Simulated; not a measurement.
# Tl2PdSe2: bonding charge in real space, part 2 of 3

For Tl2PdSe2 at its listed geometry, this session asks how the density differs from that of free atoms, which states sit where, where a hole goes and how expansion changes the bonding charge.

DFT PBEsol, scalar-relativistic, plane waves, PAW. Earlier steps stand in the parts before.

## (5) Removing 0.5 electron a cell

A uniform background keeps the cell neutral, and the atoms stay fixed.

Contents of input.yaml:

```yaml
crystal:
  lattice:
    - [6.15641444, 0.0, 0.0]
    - [0.0, 11.47438861, 0.0]
    - [0.0, 0.0, 3.70698103]
  atoms:
    - { symbol: Tl, position: [0.6114608, 0.15301535, 0.0] }
    - { symbol: Tl, position: [0.3885392, 0.84698465, 0.0] }
    - { symbol: Tl, position: [0.1114608, 0.34698465, 0.0] }
    - { symbol: Tl, position: [0.8885392, 0.65301535, 0.0] }
    - { symbol: Pd, position: [0.0, 0.0, 0.0] }
    - { symbol: Pd, position: [0.5, 0.5, 0.0] }
    - { symbol: Se, position: [0.67775661, 0.38962246, 0.5] }
    - { symbol: Se, position: [0.32224339, 0.61037754, 0.5] }
    - { symbol: Se, position: [0.17775661, 0.11037754, 0.5] }
    - { symbol: Se, position: [0.82224339, 0.88962246, 0.5] }
total_charge: 0.5
basis:
  ecutwfc: 420
  fft_grid_basis: typed
kpoints:
  mp_grid: { grid: [4, 4, 8] }
hamiltonian:
  xc: pbesol
scf:
  occupations: { method: gaussian, width: 0.05 }
output:
  forces: true
  stress: true
  eigenvalues: true
  bader: true
  write_density: true
  volumetric_format: npy
```

Command:

```console
dft run input.yaml --threads 2 --pin off --max-ram 4096MiB --backend cpu --events-out ev --progress --plain --runs-dir out
```

The log of the run:

```text
Warning: RAYON_NUM_THREADS=2 ignored (pool sized by the plan → 2); use --threads N
Engine: dft, aarch64-unknown-linux-gnu
Pseudopotentials: kind: paw
Pseudopotential: Tl, paw, valence charge 13, recommended cutoff 420 eV (normal), Tl.paw
Pseudopotential: Pd, paw, valence charge 18, recommended cutoff 420 eV (normal), Pd.paw
Pseudopotential: Se, paw, valence charge 16, recommended cutoff 420 eV (normal), Se.paw
Functional definition: PBEsol
  exchange = pbesol_x
  correlation = pbesol_c
Crystal: 10 atoms, lattice volume = 261.865 Å³
Basis set: ecut = 420 eV, 5103 PW (Γ), exchange–correlation on 90×160×50 points (8 copies of the dense FFT grid, shifted against one another)
Bands: 91, of which v1, the nominal top of the filled ones, is band 76 counted from 1 (75 counted from 0)
Symmetry: 8 space group operations
Space group: Pbam (ITA 55), of the structure as read, at distance tolerance 6.4e-5 Å
k-points: 45 of 128
Non-local potential: Tl, projectors of the file, l = 0: 2, l = 1: 2, l = 2: 2, l = 3: 1
Non-local potential: Pd, projectors of the file, l = 0: 2, l = 1: 2, l = 2: 2, l = 3: 1
Non-local potential: Se, projectors of the file, l = 0: 2, l = 1: 2, l = 2: 3, l = 3: 1
PAW form: soft (Blöchl's): semilocal exchange-correlation on the pseudo side does not see the compensation charge
PAW frozen core: Tl, regenerated for the run's functional, and the local potential with it (the file was generated under x = pbe(κ = 0.804, μ = 0.2195149727645171), c = pbe(β = 0.06672455060314922))
PAW frozen core: Pd, regenerated for the run's functional, and the local potential with it (the file was generated under x = pbe(κ = 0.804, μ = 0.2195149727645171), c = pbe(β = 0.06672455060314922))
PAW frozen core: Se, regenerated for the run's functional, and the local potential with it (the file was generated under x = pbe(κ = 0.804, μ = 0.2195149727645171), c = pbe(β = 0.06672455060314922))
PAW one-centre angular grid: Tl, 590 points (default); XC on 64 Gauss nodes
PAW one-centre angular grid: Pd, 590 points (default); XC on 64 Gauss nodes
PAW one-centre angular grid: Se, 590 points (default); XC on 64 Gauss nodes
Initial density: superposition of atomic densities (neutral atoms scaled as one to the charged cell's electrons: chi_scale 0, normalization atom), corrected by the library's trained network
Initial wavefunctions: pseudopotential atomic-orbital guess
Functional: x = pbesol(κ = 0.804, μ = 0.12345679012345678), c = pbesol(β = 0.046)
SCF iter   1: F=—  HF=-80700.920195 eV  |F-HF|=—  |Δ(HF+E_count)|=         —  Δρ=1.05e-2  dr2=3.98e-1  ethr=1.77e-3  ⟨swp⟩=5.8  Hψ=14343  notcnv=0  defer=20
preconditioner: auto → Kerker (q_TF=auto, 2.490 Å⁻¹)  [metal: Δε(μ)=0.027 eV  Ē_g=10.790 eV  σ=0.050 eV  W_gap=0.28  n_scr=70 (ndim 8)  ℏωp=22.4 eV  f_vac=0.008  D(μ)=2.65/eV (n_scr^D=10)]
SCF iter   2: F=—  HF=-80700.853986 eV  |F-HF|=—  |Δ(HF+E_count)|=   6.62e-2  Δρ=4.88e-3  dr2=1.01e-1  ethr=2.62e-4  ⟨swp⟩=2.0  Hψ=5158  notcnv=0  defer=360
SCF iter   3: F=—  HF=-80700.828477 eV  |F-HF|=—  |Δ(HF+E_count)|=   2.55e-2  Δρ=1.17e-3  dr2=9.56e-3  ethr=6.65e-5  ⟨swp⟩=2.0  Hψ=4643  notcnv=0  defer=361
SCF iter   4: F=—  HF=-80700.826049 eV  |F-HF|=—  |Δ(HF+E_count)|=   2.43e-3  Δρ=3.14e-4  dr2=8.44e-4  ethr=6.31e-6  ⟨swp⟩=2.4  Hψ=5504  notcnv=0  defer=361
SCF iter   5: F=—  HF=-80700.825938 eV  |F-HF|=—  |Δ(HF+E_count)|=   1.11e-4  Δρ=1.11e-4  dr2=9.87e-5  ethr=5.57e-7  ⟨swp⟩=2.4  Hψ=5653  notcnv=0  defer=361
SCF iter   6: F=—  HF=-80700.825775 eV  |F-HF|=—  |Δ(HF+E_count)|=   1.62e-4  Δρ=5.31e-5  dr2=1.01e-5  ethr=6.51e-8  ⟨swp⟩=2.0  Hψ=6793  notcnv=0  defer=361
SCF iter   7: F=—  HF=-80700.825767 eV  |F-HF|=—  |Δ(HF+E_count)|=   8.16e-6  Δρ=2.05e-5  dr2=2.27e-6  ethr=6.66e-9  ⟨swp⟩=2.0  Hψ=6782  notcnv=0  defer=361
SCF iter   8: F=—  HF=-80700.825767 eV  |F-HF|=—  |Δ(HF+E_count)|=   3.85e-7  Δρ=6.63e-6  dr2=2.31e-7  ethr=1.50e-9  ⟨swp⟩=2.0  Hψ=4802  notcnv=0  defer=361
SCF iter   9: F=-80700.825767 eV  HF=-80700.825767 eV  |F-HF|=6.66e-9  |Δ(HF+E_count)|=   3.33e-8  Δρ=1.75e-6  dr2=1.45e-8  ethr=6.60e-11  ⟨swp⟩=9.4  Hψ=18285  notcnv=0
SCF 1 converged in 9 iterations: F = -80700.825767 eV  dr2 = 1.45e-8
SCF converged after 9 iterations
Free energy (F): -80700.825767 eV
Harris-Foulkes:  -80700.825767 eV  (|F-HF|=6.66e-9)
Internal energy: -80700.822573 eV  (E = F + TS)
E sigma→0 (E₀):  -80700.824170 eV
Entropy (-TS):   -0.003194 eV (-0.319 meV/atom)
Fermi energy:    9.142001 eV
--- Per-component energies (eV) ---
  E_band       = -2132.277600
  E_kinetic    = 2819.809833
  E_local      = -20261.457848  (includes V_loc(G=0)·N_el)
  E_nonlocal   = -651.785764
  E_hartree    = 9107.528573
  E_xc         = -1656.436175
  E_vxc        = -1373.206909  (∫ρ·V_xc dr)
  E_paw        = -54909.218579  (= ΣΔE_a)
  E_vpaw       = -880.688181  (= ΣTr[D̂ρ^β])
  E_aug_tail   = -0.001849  (compensation charges beyond the density's cutoff)
  E_ewald      = -15154.052674
  E_core_change = 4.791910  (= ΣΔE_core)
  E_smearing   = -0.003194  (= −TS)
  E_closure    = -0.000000  (closes the sum)
  E_deformation_potential = 7.351087  (in the stress; not in F)
  Σ components = -80700.825767   (vs F -80700.825767, Δ=0.00e0)
--- Forces (eV/Å), atoms counted from 1 ---
  atom   1  Tl     0.01048295     0.01433174     0.00000000
  atom   2  Tl    -0.01048295    -0.01433174     0.00000000
  atom   3  Tl     0.01048295    -0.01433174     0.00000000
  atom   4  Tl    -0.01048295     0.01433174     0.00000000
  atom   5  Pd     0.00000000     0.00000000     0.00000000
  atom   6  Pd     0.00000000     0.00000000     0.00000000
  atom   7  Se    -0.11017316     0.10900101     0.00000000
  atom   8  Se     0.11017316    -0.10900101     0.00000000
  atom   9  Se    -0.11017316    -0.10900101     0.00000000
  atom  10  Se     0.11017316     0.10900101     0.00000000
  max |Σ_I F_I| component: 2.78e-17 eV/Å
--- Stress (GPa, compression-positive) ---
       -2.527753       0.000000       0.000000
        0.000000      -2.562623       0.000000
        0.000000       0.000000      -2.542481
  P = ⅓ Tr σ = -2.5443 GPa (-25.443 kbar)
--- Band table (eV; the first three rows and the last of 45) ---
  k-point 0: bands = ["-75.2320", "-75.2320", "-41.1422", "-41.1422", "-41.1019", "-41.1019", "-40.7171", "-40.7171", "-38.3396", "-38.3396", "-38.3356", "-38.3356", "-38.3354", "-38.3354", "-38.3339", "-38.3339", "-38.2895", "-38.2895", "-38.2892", "-38.2892", "-38.2824", "-38.2824", "-38.2823", "-38.2823", "-38.2719", "-38.2718", "-38.2702", "-38.2702", "-4.1270", "-3.9725", "-3.3754", "-3.2904", "-1.9077", "-1.8779", "-1.8586", "-1.8273", "-1.8210", "-1.7814", "-1.7287", "-1.6941", "-1.6813", "-1.6727", "-1.6694", "-1.6533", "-1.6390", "-1.6377", "-1.6345", "-1.6255", "-1.6204", "-1.6164", "-1.6138", "-1.5316", "2.4420", "2.8391", "2.8408", "4.0595", "4.0833", "4.6135", "4.6258", "4.6859", "5.3009", "5.9182", "5.9714", "6.7924", "6.8043", "6.8466", "6.9767", "7.0702", "7.0851", "7.2064", "7.5243", "7.8634", "8.0695", "8.1266", "8.9358", "9.6146", "10.7606", "11.0912", "11.4463", "11.6250", "12.6923", "12.7121", "12.9698", "14.5562", "14.9134", "14.9730", "15.2222", "15.5243", "15.5334", "15.5666", "15.6605"]
  k-point 1: bands = ["-75.2319", "-75.2319", "-41.1430", "-41.1430", "-41.1019", "-41.1019", "-40.7170", "-40.7170", "-38.3391", "-38.3391", "-38.3361", "-38.3361", "-38.3355", "-38.3355", "-38.3338", "-38.3338", "-38.2895", "-38.2895", "-38.2892", "-38.2892", "-38.2824", "-38.2824", "-38.2824", "-38.2824", "-38.2716", "-38.2716", "-38.2704", "-38.2703", "-4.0280", "-3.8866", "-3.3520", "-3.2690", "-1.8715", "-1.8406", "-1.8326", "-1.8070", "-1.7967", "-1.7675", "-1.7267", "-1.7145", "-1.6949", "-1.6908", "-1.6814", "-1.6678", "-1.6424", "-1.6414", "-1.6392", "-1.6357", "-1.6290", "-1.6285", "-1.6102", "-1.5387", "2.5481", "2.8489", "2.9744", "4.2014", "4.2716", "4.6007", "4.7577", "4.8014", "5.4272", "5.9376", "5.9860", "6.2714", "6.3853", "6.4402", "6.9551", "7.1101", "7.2187", "7.4552", "7.7576", "7.9339", "8.0288", "8.3731", "8.5094", "9.4400", "10.1756", "10.2385", "11.8823", "12.3264", "12.5484", "12.6334", "12.6695", "13.6388", "14.4189", "14.4567", "14.9699", "15.0407", "15.1358", "15.2587", "15.3346"]
  k-point 2: bands = ["-75.2319", "-75.2319", "-41.1449", "-41.1449", "-41.1021", "-41.1021", "-40.7168", "-40.7168", "-38.3379", "-38.3379", "-38.3377", "-38.3377", "-38.3353", "-38.3353", "-38.3337", "-38.3337", "-38.2896", "-38.2895", "-38.2892", "-38.2892", "-38.2824", "-38.2824", "-38.2824", "-38.2824", "-38.2710", "-38.2710", "-38.2707", "-38.2707", "-3.7674", "-3.6660", "-3.2968", "-3.2164", "-1.8281", "-1.7880", "-1.7847", "-1.7574", "-1.7457", "-1.7420", "-1.7384", "-1.7286", "-1.7209", "-1.7004", "-1.6888", "-1.6797", "-1.6722", "-1.6708", "-1.6696", "-1.6320", "-1.6261", "-1.6238", "-1.6016", "-1.5716", "2.7451", "2.9533", "3.3451", "4.6161", "4.6663", "4.8075", "4.9730", "5.1408", "5.3559", "5.4800", "5.7869", "5.8079", "6.0835", "6.1682", "7.1603", "7.2221", "7.3105", "7.4217", "7.7630", "7.7930", "8.0065", "8.1656", "8.6712", "8.8668", "9.3822", "10.2002", "11.4761", "11.6732", "11.8551", "12.1222", "12.5077", "12.7007", "13.0373", "13.0467", "13.1830", "14.0523", "14.2987", "15.1166", "15.4674"]
  k-point 44: bands = ["-75.2317", "-75.2317", "-41.1477", "-41.1477", "-41.1023", "-41.1023", "-40.7166", "-40.7166", "-38.3399", "-38.3399", "-38.3362", "-38.3362", "-38.3349", "-38.3349", "-38.3336", "-38.3336", "-38.2896", "-38.2896", "-38.2892", "-38.2892", "-38.2825", "-38.2825", "-38.2823", "-38.2823", "-38.2713", "-38.2713", "-38.2702", "-38.2702", "-3.3346", "-3.3346", "-3.2282", "-3.2282", "-1.7794", "-1.7794", "-1.7758", "-1.7758", "-1.7423", "-1.7423", "-1.7172", "-1.7172", "-1.6757", "-1.6757", "-1.6742", "-1.6742", "-1.6653", "-1.6653", "-1.6227", "-1.6227", "-1.5800", "-1.5800", "-1.5523", "-1.5523", "3.5764", "3.5764", "3.6622", "3.6622", "4.9542", "4.9542", "5.0367", "5.0367", "5.5981", "5.5981", "5.7524", "5.7524", "6.2221", "6.2221", "6.6030", "6.6030", "6.8348", "6.8348", "7.4497", "7.4497", "7.8709", "7.8709", "8.0712", "8.0712", "10.3131", "10.3131", "11.3507", "11.3507", "11.4318", "11.4318", "12.3027", "12.3027", "13.2864", "13.2864", "13.3655", "13.3655", "14.4085", "14.4085", "16.1601"]
--- Bader charges: 10 sites ---
  site symbol  charge [e]  shift [e]
     0     Tl      0.5214     0.0000
     1     Tl      0.5214     0.0000
     2     Tl      0.5214     0.0000
     3     Tl      0.5214     0.0000
     4     Pd      0.0466     0.0070
     5     Pd      0.0466     0.0070
     6     Se     -0.4197     0.0035
     7     Se     -0.4197     0.0035
     8     Se     -0.4197     0.0035
     9     Se     -0.4197     0.0035
  estimated error of the sums over rays = 3.2e-4 e
```

Run time: 2 min. Hardware: 2 threads of Arm Neoverse N1, shared host; peak memory 1.1 GiB.

Change of density for each electron removed.

Density after less before, for each carrier, in a lattice plane of the grid's cell (edges 6.16 and 11.47 Å, at 0.000 of the third edge), which holds Tl and Pd.

Values in 10⁻³ per Å³, 12 rows by 6 columns:
```
-16.54  -3.83  -4.56  -5.42  -2.05  -2.28
 -2.10  -3.35   1.01  -4.65  -2.73  -2.11
 -4.38  -2.63  -3.86  -4.38  -2.63  -3.86
 -4.65  -2.73  -2.11  -2.10  -3.35   1.01
 -5.42  -2.05  -2.28 -16.54  -3.83  -4.56
 -1.94  -2.04 -15.41 -16.72 -15.41  -2.04
 -5.42  -4.56  -3.83 -16.54  -2.28  -2.05
 -4.65   1.01  -3.35  -2.10  -2.11  -2.73
 -4.38  -3.86  -2.63  -4.38  -3.86  -2.63
 -2.10  -2.11  -2.73  -4.65   1.01  -3.35
-16.54  -2.28  -2.05  -5.42  -4.56  -3.83
-16.72 -15.41  -2.04  -1.94  -2.04 -15.41
```
Columns run along the first of these edges and rows up along the second, over one cell in 6 and 12 even steps from the bottom left corner. Atoms in the plane (fractional): Tl at (0.61, 0.15), Tl at (0.39, 0.85), Tl at (0.11, 0.35), Tl at (0.89, 0.65), Pd at (0.00, 0.00), Pd at (0.50, 0.50).

Describe the change of density.

In space (atomic cells sized by Bader volumes, not orbital character) the change of density that the hole brings, screening included, divides as Se about 45 %, Tl about 40 % and Pd about 15 %; this need not match the band edge's orbital character. Outside the cores it is densest at the edge of the Se core regions. There is almost no counter-flow of charge.

(Part 2 of 3 ends here.)
